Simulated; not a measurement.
# MgScAlO4: properties at the relaxed cell, part 4 of 4

This session takes MgScAlO4 and sets out to see whether it has a gap, which orbitals make up the states near it and how charge is shared and see how the gap depends on the functional.

DFT PBE, scalar-relativistic, plane waves, PAW. Steps at another level of theory say so in their titles or inputs.

## 8. The same geometry with LDA

Input file input.yaml:

```yaml
crystal:
  lattice:
    - [1.6335745011, 0.9431446779, 8.3568351483]
    - [-1.6335745011, 0.9431446779, 8.3568351483]
    - [0.0, -1.8862893559, 8.3568351483]
  atoms:
    - { symbol: Mg, position: [0.7827798168, 0.7827798168, 0.7827798168] }
    - { symbol: Sc, position: [0.995419838, 0.995419838, 0.995419838] }
    - { symbol: Al, position: [0.2132894008, 0.2132894008, 0.2132894008] }
    - { symbol: O, position: [0.8792422936, 0.8792422936, 0.8792422936] }
    - { symbol: O, position: [0.1381116177, 0.1381116177, 0.1381116177] }
    - { symbol: O, position: [0.7030607412, 0.7030607412, 0.7030607412] }
    - { symbol: O, position: [0.2877929519, 0.2877929519, 0.2877929519] }
basis:
  ecutwfc: 420
kpoints:
  mp_grid: { grid: [12, 12, 12] }
  band_path:
    path:
      - [[0.0, 0.0, 0.0], [-0.5, -0.5, -0.5], [-0.5, -0.17515811, -0.82484189]]
      - [[-0.17515811, 0.17515811, -0.5], [0.0, 0.0, -0.5], [0.0, 0.0, 0.0], [0.0, 0.33757906, -0.33757906]]
      - [[-0.33757906, 0.0, -0.66242094], [-0.5, 0.0, -0.5], [0.0, 0.0, 0.0]]
    npoints: 14
hamiltonian:
  xc: lda
scf:
  occupations: { method: gaussian, width: 0.02 }
  n_extra_bands: 17
output:
  forces: true
  stress: true
  eigenvalues: true
  populations: true
  dos: { projected: true, de: 0.02, nscf_kmesh: { grid: [18, 18, 18] } }
  bader: true
  write_density: true
  write_potential: true
  elf: true
  volumetric_format: npy
```

Launch:

```console
> dft run input.yaml --threads 2 --pin off --max-ram 5120MiB --backend cpu --events-out ev --progress --plain --runs-dir out
```

Standard output:

```text
Warning: RAYON_NUM_THREADS=2 ignored (pool sized by the plan → 2); use --threads N
basis.fft_grid_basis auto: the FFT boxes are laid along the combinations [[1, -1, 0], [0, 1, 0], [0, -1, 1]] of the cell's own vectors, 3.267, 8.567 and 3.267 Å long. The dense box has 24×60×24 points. Along the cell's own vectors, as sized, it would have 60×60×60, 6.25 times as many. Of the 6 symmetry operations that the crystal satisfies within crystal.symmetry.tolerance (time reversal apart; of a slab, those that keep its plane) the dense box along the cell's own vectors carries 6, and the one as laid loses 4 of those. basis.fft_grid_basis: typed keeps the cell's own vectors: state it where this run's energies or levels are differenced outside the engine with another run's, or held beside a run that keeps those vectors. Those combinations have planes normal to reciprocal vector 3, as the cell's own vectors have. Each planar average written beside output.write_density, output.write_potential has a row for each plane of the box: 24. The volumetric files lie along those combinations, not along the cell's own vectors: a cube or XSF file states them, and fields.json those of NumPy files.
scf.n_extra_bands = 17 over 24 filled bands (N_el = 48.0): the run solves 41 bands
Engine: dft, aarch64-unknown-linux-gnu
Pseudopotentials: kind: paw
Pseudopotential: Mg, paw, valence charge 10, recommended cutoff 420 eV (normal), Mg.paw
Pseudopotential: Sc, paw, valence charge 11, recommended cutoff 420 eV (normal), Sc.paw
Pseudopotential: Al, paw, valence charge 3, recommended cutoff 420 eV (normal), Al.paw
Pseudopotential: O, paw, valence charge 6, recommended cutoff 420 eV (normal), O.paw
Functional definition: SPW92
  exchange = slater_x
  correlation = pw_c
Crystal: 7 atoms, lattice volume = 77.252 Å³
Basis set: ecut = 420 eV, 1527 PW (Γ), FFT grids on a1−a2, a2, −a2+a3
Bands: 41, of which v1, the nominal top of the filled ones, is band 24 counted from 1 (23 counted from 0)
Symmetry: 6 space group operations
Space group: R3m (ITA 160), of the structure as read, at distance tolerance 4.3e-5 Å
k-points: 189 of 1728 (time reversal used)
Non-local potential: Mg, projectors of the file, l = 0: 3, l = 1: 2, l = 2: 1
Non-local potential: Sc, projectors of the file, l = 0: 3, l = 1: 2, l = 2: 3, l = 3: 1
Non-local potential: Al, projectors of the file, l = 0: 2, l = 1: 2, l = 2: 1
Non-local potential: O, projectors of the file, l = 0: 2, l = 1: 2, l = 2: 1
PAW form: soft (Blöchl's): semilocal exchange-correlation on the pseudo side does not see the compensation charge
PAW frozen core: Mg, regenerated for the run's functional, and the local potential with it (the file was generated under x = pbe(κ = 0.804, μ = 0.2195149727645171), c = pbe(β = 0.06672455060314922))
PAW frozen core: Sc, regenerated for the run's functional, and the local potential with it (the file was generated under x = pbe(κ = 0.804, μ = 0.2195149727645171), c = pbe(β = 0.06672455060314922))
PAW frozen core: Al, regenerated for the run's functional, and the local potential with it (the file was generated under x = pbe(κ = 0.804, μ = 0.2195149727645171), c = pbe(β = 0.06672455060314922))
PAW frozen core: O, regenerated for the run's functional, and the local potential with it (the file was generated under x = pbe(κ = 0.804, μ = 0.2195149727645171), c = pbe(β = 0.06672455060314922))
PAW one-centre angular grid: Mg, 110 points (default); XC on 64 Gauss nodes
PAW one-centre angular grid: Sc, 590 points (default); XC on 64 Gauss nodes
PAW one-centre angular grid: Al, 110 points (default); XC on 64 Gauss nodes
PAW one-centre angular grid: O, 110 points (default); XC on 64 Gauss nodes
Initial density: superposition of atomic densities (neutral atoms: chi_scale 0, normalization atom), corrected by the library's trained network
Initial wavefunctions: pseudopotential atomic-orbital guess
Functional: x = slater, c = lda
SCF iter   1: F=—  HF=-6736.975335 eV  |F-HF|=—  |Δ(HF+E_count)|=         —  Δρ=1.65e-2  dr2=1.96e-1  ethr=1.77e-3  ⟨swp⟩=6.0  Hψ=35685  notcnv=0  defer=274
preconditioner: auto → Resta (q_TF=auto, 2.520 Å⁻¹)  ε∞=3.3  [insulator: Δε(μ)=3.944 eV  Ē_g=15.887 eV  σ=0.020 eV  W_gap=1.00  n_scr=24 (ndim 8)  ℏωp=23.9 eV  f_vac=0.013  D(μ)=0.00/eV (n_scr^D=0)  ε∞_Penn≈3.3]
SCF iter   2: F=—  HF=-6736.923017 eV  |F-HF|=—  |Δ(HF+E_count)|=   5.23e-2  Δρ=5.62e-3  dr2=1.24e-2  ethr=4.09e-4  ⟨swp⟩=2.5  Hψ=12767  notcnv=0  defer=1865
SCF iter   3: F=—  HF=-6736.919462 eV  |F-HF|=—  |Δ(HF+E_count)|=   3.56e-3  Δρ=2.19e-3  dr2=2.56e-3  ethr=2.59e-5  ⟨swp⟩=2.2  Hψ=10260  notcnv=0  defer=1865
SCF iter   4: F=—  HF=-6736.918862 eV  |F-HF|=—  |Δ(HF+E_count)|=   6.00e-4  Δρ=1.07e-3  dr2=7.64e-4  ethr=5.33e-6  ⟨swp⟩=2.1  Hψ=8019  notcnv=0  defer=1865
SCF iter   5: F=—  HF=-6736.918664 eV  |F-HF|=—  |Δ(HF+E_count)|=   1.98e-4  Δρ=2.34e-4  dr2=3.27e-5  ethr=1.59e-6  ⟨swp⟩=2.0  Hψ=8167  notcnv=0  defer=1865
SCF iter   6: F=—  HF=-6736.918659 eV  |F-HF|=—  |Δ(HF+E_count)|=   5.34e-6  Δρ=7.63e-5  dr2=3.38e-6  ethr=6.82e-8  ⟨swp⟩=2.2  Hψ=9143  notcnv=0  defer=1865
SCF iter   7: F=—  HF=-6736.918659 eV  |F-HF|=—  |Δ(HF+E_count)|=   1.72e-7  Δρ=3.04e-5  dr2=4.85e-7  ethr=7.03e-9  ⟨swp⟩=2.0  Hψ=8824  notcnv=0  defer=1865
SCF iter   8: F=-6736.918659 eV  HF=-6736.918659 eV  |F-HF|=1.76e-10  |Δ(HF+E_count)|=   7.13e-8  Δρ=6.83e-6  dr2=3.09e-8  ethr=2.08e-10  ⟨swp⟩=12.8  Hψ=50546  notcnv=0
SCF 1 converged in 8 iterations: F = -6736.918659 eV  dr2 = 3.09e-8
NSCF: frozen V_eff on 101 k-points
NSCF: frozen V_eff on 580 k-points
SCF converged after 8 iterations
Free energy (F): -6736.918659 eV
Harris-Foulkes:  -6736.918659 eV  (|F-HF|=1.76e-10)
Internal energy: -6736.918659 eV  (E = F + TS)
E sigma→0 (E₀):  -6736.918659 eV
Fermi energy:    8.610690 eV
--- Per-component energies (eV) ---
  E_band       = -488.871598
  E_kinetic    = 1067.865414
  E_local      = -3827.624854  (includes V_loc(G=0)·N_el)
  E_nonlocal   = 386.278546
  E_hartree    = 1376.755288
  E_xc         = -466.620230
  E_vxc        = -575.320441  (∫ρ·V_xc dr)
  E_paw        = -2211.438683  (= ΣΔE_a)
  E_vpaw       = -293.592627  (= ΣTr[D̂ρ^β])
  E_aug_tail   = 0.010255  (compensation charges beyond the density's cutoff)
  E_ewald      = -3063.043200
  E_core_change = 0.898805  (= ΣΔE_core)
  E_smearing   = -0.000000  (= −TS)
  E_closure    = -0.000000  (closes the sum)
  Σ components = -6736.918659   (vs F -6736.918659, Δ=0.00e0)
--- Forces (eV/Å), atoms counted from 1 ---
  atom   1  Mg    -0.00000000    -0.00000000     0.02388061
  atom   2  Sc     0.00000000     0.00000000    -0.02849710
  atom   3  Al     0.00000000    -0.00000000     0.00893667
  atom   4  O     -0.00000000     0.00000000    -0.02548102
  atom   5  O     -0.00000000    -0.00000000     0.17000704
  atom   6  O      0.00000000     0.00000000    -0.24504388
  atom   7  O     -0.00000000    -0.00000000     0.09618137
  max |Σ_I F_I| component: 1.63e-5 eV/Å
--- Stress (GPa, compression-positive) ---
       -9.801136       0.000000      -0.000000
        0.000000      -9.801136      -0.000000
       -0.000000      -0.000000      -9.758394
  P = ⅓ Tr σ = -9.7869 GPa (-97.869 kbar)
--- Band table (eV; the first three rows and the last of 189) ---
  k-point 0: bands = ["-64.6183", "-40.2016", "-32.0616", "-32.0474", "-32.0474", "-19.2551", "-18.9159", "-18.9159", "-11.2613", "-9.6762", "-9.3277", "-8.4867", "2.1395", "3.5416", "3.6345", "3.6345", "4.2993", "4.2993", "4.3031", "5.6427", "5.6427", "6.2988", "6.2988", "6.5129", "10.6700", "11.3313", "11.3313", "11.9161", "13.3951", "14.2208", "14.2208", "15.0801", "16.0654", "17.8342", "17.8342", "19.5714", "21.4726", "21.4726", "21.7447", "23.7807", "23.7807"]
  k-point 1: bands = ["-64.6181", "-40.1981", "-32.0614", "-32.0495", "-32.0479", "-19.2459", "-18.9539", "-18.9223", "-11.2103", "-9.6283", "-9.3038", "-8.5173", "2.2101", "3.0646", "3.5856", "3.7401", "4.0535", "4.3427", "4.7712", "5.5433", "5.6297", "6.0416", "6.2397", "6.5191", "10.9745", "11.3176", "11.4268", "11.9288", "13.2304", "14.2112", "14.3318", "15.2261", "16.3618", "17.6656", "18.0012", "19.6334", "21.0211", "21.5627", "21.5793", "23.3215", "23.5571"]
  k-point 2: bands = ["-64.6178", "-40.1884", "-32.0611", "-32.0550", "-32.0492", "-19.2212", "-19.0551", "-18.9395", "-11.0659", "-9.5058", "-9.2383", "-8.5961", "2.2956", "2.5400", "3.4576", "3.5022", "4.0526", "4.4593", "4.9531", "5.4932", "5.5862", "5.6501", "6.0984", "6.4234", "11.2231", "11.6703", "11.7040", "11.9743", "13.0330", "14.1953", "14.4742", "15.6279", "16.9156", "17.4694", "18.4801", "19.6130", "20.2517", "21.1851", "21.7757", "22.8672", "23.0709"]
  k-point 188: bands = ["-64.6183", "-40.2016", "-32.0616", "-32.0474", "-32.0474", "-19.2552", "-18.9159", "-18.9159", "-11.2450", "-9.8376", "-9.0939", "-8.5766", "2.4039", "2.8594", "3.6396", "3.6396", "4.2870", "4.2870", "5.2015", "5.6619", "5.6619", "5.9072", "6.2868", "6.2868", "11.1941", "11.3338", "11.3338", "11.9213", "12.5579", "14.2159", "14.2159", "15.7208", "16.0651", "17.8404", "17.8404", "19.2609", "21.3351", "21.3351", "22.0925", "23.8703", "24.1439"]
--- Löwdin populations: 7 sites ---
  site symbol       q [e]
     0     Mg      8.4154
     1     Sc      9.8168
     2     Al      1.8515
     3      O      6.8241
     4      O      7.1799
     5      O      6.8726
     6      O      6.7387
  spilling = 0.006273 (of n_electrons = 48.000000)
--- Bader charges: 7 sites ---
  site symbol  charge [e]  shift [e]
     0     Mg      1.6927     0.0057
     1     Sc      2.0164     0.0004
     2     Al      2.5072     0.0016
     3      O     -1.6847     0.0008
     4      O     -1.6720     0.0040
     5      O     -1.4159     0.0015
     6      O     -1.4437     0.0002
  estimated error of the sums over rays = 3.5e-4 e
```

Run time: 2.6 min. Hardware: 2 threads of Arm Neoverse V1, shared host; peak memory 1.2 GiB.

Site by site:

```
atom  Löwdin electrons  Bader charge (e)  Bader volume (Å³)
 Mg1              8.42             +1.69                5.1
 Sc2              9.82             +2.02                8.8
 Al3              1.85             +2.51                3.7
  O4              6.82             -1.68               14.6
  O5              7.18             -1.67               16.2
  O6              6.87             -1.42               15.6
  O7              6.74             -1.44               13.3
```

The Löwdin counts miss 0.30 of the 48 electrons, which the atomic orbitals do not span, so they are no charges.

From bands.tsv, the levels nearest the gap at the path's corners, in eV from the valence-band top:

| point | band 21 | band 22 | band 23 | band 24 | band 25 | band 26 | band 27 | band 28 |
| --- | --- | --- | --- | --- | --- | --- | --- | --- |
| Γ | -0.92 | -0.26 | -0.26 | -0.04 | 4.11 | 4.77 | 4.77 | 5.36 |
| T | -0.90 | -0.65 | -0.27 | -0.27 | 4.64 | 4.78 | 4.78 | 5.36 |
| H2 | -1.45 | -1.29 | -0.90 | -0.07 | 4.89 | 5.44 | 5.50 | 7.23 |
| H0 | -1.45 | -1.29 | -0.90 | -0.07 | 4.89 | 5.44 | 5.50 | 7.23 |
| L | -1.27 | -1.08 | -0.72 | -0.27 | 4.36 | 5.46 | 5.87 | 6.81 |
| Γ | -0.92 | -0.26 | -0.26 | -0.04 | 4.11 | 4.77 | 4.77 | 5.36 |
| S0 | -1.54 | -1.27 | -0.90 | -0.06 | 4.89 | 5.44 | 5.49 | 7.23 |
| S2 | -1.54 | -1.27 | -0.90 | -0.06 | 4.89 | 5.44 | 5.49 | 7.23 |
| F | -0.98 | -0.96 | -0.91 | -0.48 | 4.36 | 5.50 | 5.87 | 6.76 |
| Γ | -0.92 | -0.26 | -0.26 | -0.04 | 4.11 | 4.77 | 4.77 | 5.36 |

Highest filled and lowest empty level along the path:

```
distance (1/Å)  highest filled (eV)  lowest empty (eV)
          0.00                -0.04               4.11
          0.11                -0.13               4.20
          0.21                -0.27               4.40
          0.32                -0.27               4.60
          0.55                -0.16               4.70
          0.91                -0.08               4.80
          1.27                -0.21               4.88
          1.63                -0.07               4.89
          1.77                -0.01               4.86
          1.96                -0.06               4.66
          2.15                -0.21               4.43
          2.38                -0.27               4.37
          2.70                -0.31               4.50
          3.02                -0.16               4.66
          3.34                -0.04               4.17
          3.69                -0.05               4.72
          4.07                -0.22               4.87
          4.44                 0.00               4.86
          4.71                -0.06               4.89
          4.89                -0.18               4.81
          5.07                -0.33               4.58
          5.25                -0.46               4.39
          5.50                -0.42               4.38
          5.83                -0.23               4.52
          6.15                -0.06               4.65
          6.48                -0.04               4.11
```

Counts of states by energy window (eV from the valence-band top), total and by projection:

| from | to | total | Sc 3d | Al 3p | O 2p |
| --- | --- | --- | --- | --- | --- |
| -5 | -4 | 1.30 | 0.05 | 0.13 | 0.99 |
| -4 | -3 | 4.51 | 0.24 | 0.27 | 3.68 |
| -3 | -2 | 5.02 | 0.42 | 0.10 | 4.16 |
| -2 | -1 | 6.29 | 0.41 | 0.05 | 5.60 |
| -1 | 0 | 5.45 | 0.11 | 0.02 | 5.19 |
| 0 | 1 | 0.01 | 0.00 | 0.00 | 0.01 |
| 1 | 2 | 0.00 | 0.00 | 0.00 | 0.00 |
| 2 | 3 | 0.00 | 0.00 | 0.00 | 0.00 |
| 3 | 4 | 0.00 | 0.00 | 0.00 | 0.00 |
| 4 | 5 | 2.31 | 1.89 | 0.02 | 0.20 |
| 5 | 6 | 4.24 | 3.46 | 0.09 | 0.39 |
| 6 | 7 | 2.15 | 0.56 | 0.49 | 0.24 |
| 7 | 8 | 3.92 | 2.06 | 0.43 | 0.63 |
| 8 | 9 | 1.45 | 0.35 | 0.10 | 0.19 |
| 9 | 10 | 1.37 | 0.03 | 0.21 | 0.13 |

A further 25 or so states lie below the table's range.

The maps below are laid out on this run's own conventional cell (a, b, c = 3.267, 3.267, 25.071 Å).

Density in a lattice plane of the grid's cell (edges 3.27 and 25.07 Å, at 0.000 of the third edge), which holds Mg and Sc and Al and O.

Ten even steps from '0' (0.02 e/Å³) to '9' (8.50 e/Å³):
```
000000
310001
100000
910001
000000
820002
000000
000000
000000
000000
000000
000000
000000
620002
000000
000000
620002
000000
000000
840004
```
Columns run along the first of these edges and rows up along the second, over one cell in 6 and 20 even steps from the bottom left corner. Atoms in the plane (fractional): Mg at (1.00, 0.78), Sc at (1.00, 1.00), Al at (1.00, 0.21), O at (0.00, 0.88), O at (1.00, 0.14), O at (0.00, 0.70), O at (1.00, 0.29).

ELF in the same plane.

Ten even steps from '0' (0.02) to '9' (0.82):
```
005850
993039
971117
424842
000000
394049
200100
002320
017971
001110
012221
002420
001110
693039
950105
005750
694049
760006
005750
080108
```
Columns run along the first of these edges and rows up along the second, over one cell in 6 and 20 even steps from the bottom left corner. Atoms in the plane (fractional): Mg at (1.00, 0.78), Sc at (1.00, 1.00), Al at (1.00, 0.21), O at (0.00, 0.88), O at (1.00, 0.14), O at (0.00, 0.70), O at (1.00, 0.29).

Both are smooth fields of the valence electrons: close to the nuclei they are not physical.

Maxima of ELF outside the ion cores: 0.86 in the shell around O, 0.6 Å from O; 0.84 on the O–Mg line, 0.7 Å from O.

## 9. Changing settings: occupations.method tetrahedron_uncorrected, width left out

Input file input.yaml:

```yaml
crystal:
  lattice:
    - [1.6335745011, 0.9431446779, 8.3568351483]
    - [-1.6335745011, 0.9431446779, 8.3568351483]
    - [0.0, -1.8862893559, 8.3568351483]
  atoms:
    - { symbol: Mg, position: [0.7827798168, 0.7827798168, 0.7827798168] }
    - { symbol: Sc, position: [0.995419838, 0.995419838, 0.995419838] }
    - { symbol: Al, position: [0.2132894008, 0.2132894008, 0.2132894008] }
    - { symbol: O, position: [0.8792422936, 0.8792422936, 0.8792422936] }
    - { symbol: O, position: [0.1381116177, 0.1381116177, 0.1381116177] }
    - { symbol: O, position: [0.7030607412, 0.7030607412, 0.7030607412] }
    - { symbol: O, position: [0.2877929519, 0.2877929519, 0.2877929519] }
basis:
  ecutwfc: 420
kpoints:
  mp_grid: { grid: [12, 12, 12] }
hamiltonian:
  xc: lda
scf:
  occupations: { method: tetrahedron_uncorrected }
output:
  forces: true
  eigenvalues: true
  stress: true
```

Launch:

```console
> dft run input.yaml --threads 2 --pin off --max-ram 5120MiB --backend cpu --events-out ev --progress --plain --runs-dir out
```

Standard output (excerpt; [...] marks lines left out):

```text
Warning: RAYON_NUM_THREADS=2 ignored (pool sized by the plan → 2); use --threads N
[...]
[... 5 set-up lines as earlier in the session ...]
[...]
  atom   4  O     -0.00000000     0.00000000    -0.02542112
  atom   5  O     -0.00000000    -0.00000000     0.16998528
  atom   6  O      0.00000000     0.00000000    -0.24501656
  atom   7  O     -0.00000000    -0.00000000     0.09627891
[...]
--- Stress (GPa, compression-positive) ---
       -9.801224       0.000000      -0.000000
        0.000000      -9.801224      -0.000000
       -0.000000      -0.000000      -9.758268
  P = ⅓ Tr σ = -9.7869 GPa (-97.869 kbar)
--- Band table (eV; the first three rows and the last of 189) ---
[...]
```

It took 21 s on 2 threads of Arm Neoverse V1, shared host; peak memory 0.58 GiB.

```
    run     ending       energy change  pressure (GPa)  gap (eV)  force (eV/Å)  cycles     time
 step 8  converged                   0            -9.8      4.12          0.25       8  2.6 min
variant  converged  0.0 meV/atom (σ→0)            -9.8      4.12          0.25       8     21 s
```

The changed input (smearing) leaves the energy the same to the digits printed.

## 10. The levels side by side

```
 level  gap (eV)  pressure (GPa)  CPU time  against the first
   PBE      4.23             0.0   4.7 min                × 1
r2SCAN      4.91            -4.6   8.7 min              × 1.8
   LDA      4.11            -9.8   5.1 min              × 1.1
```

All at the geometry relaxed with the first.

## 11. What came out

The summary covers parts 1 to 4.

| quantity | value |
| --- | --- |
| gap | 4.23 eV, indirect on the path |
| Bader charges | Mg +1.71, Sc +2.05, Al +2.53, O -1.70 to -1.44 e |
| gap (r2SCAN) | 4.91 eV, indirect on the path |
| Bader charges (r2SCAN) | Mg +1.74, Sc +2.12, Al +2.57, O -1.73 to -1.48 e |
| gap over the zone (r2SCAN) | 4.91 eV, indirect |
| valence top, conduction bottom (fractional k) (r2SCAN) | (0.000, 0.281, -0.281), (0.000, 0.000, 0.000) |
| hole masses (r2SCAN) | 1.19 to 2.68 m0 along the directions sampled |
| electron masses (r2SCAN) | 0.40 to 0.54 m0 along the directions sampled |
| gap (LDA) | 4.11 eV, indirect on the path |
| Bader charges (LDA) | Mg +1.69, Sc +2.02, Al +2.51, O -1.68 to -1.42 e |
| step 3, run with xc r2scan, mixing.algorithm broyden, mixing.beta 0.3, ecutwfc left out (against step 2) | converged; the pressure goes from 0.0 to -4.6 GPa; the gap on the mesh goes from 4.24 to 4.92 eV |
| step 5, run with mp_grid.grid [15, 15, 15], lower_state_search light (against step 4) | 0.0 meV/atom |
| step 9, run with occupations.method tetrahedron_uncorrected, width left out (against step 8) | 0.0 meV/atom |

It has a gap of 4.23 eV, with the valence top between Γ and S0 and the conduction bottom at Γ on the path. Of the projected weight, the top eV of the valence band is O 2p (97 %), and the lowest eV of the conduction band Sc 3d (83 %). Bader charges of up to 2.5 e point to largely ionic bonding. The gap runs from 4.11 eV with LDA to 4.91 eV with r2SCAN. At this fixed cell LDA gives -9.8 GPa, so it would relax to a smaller volume.
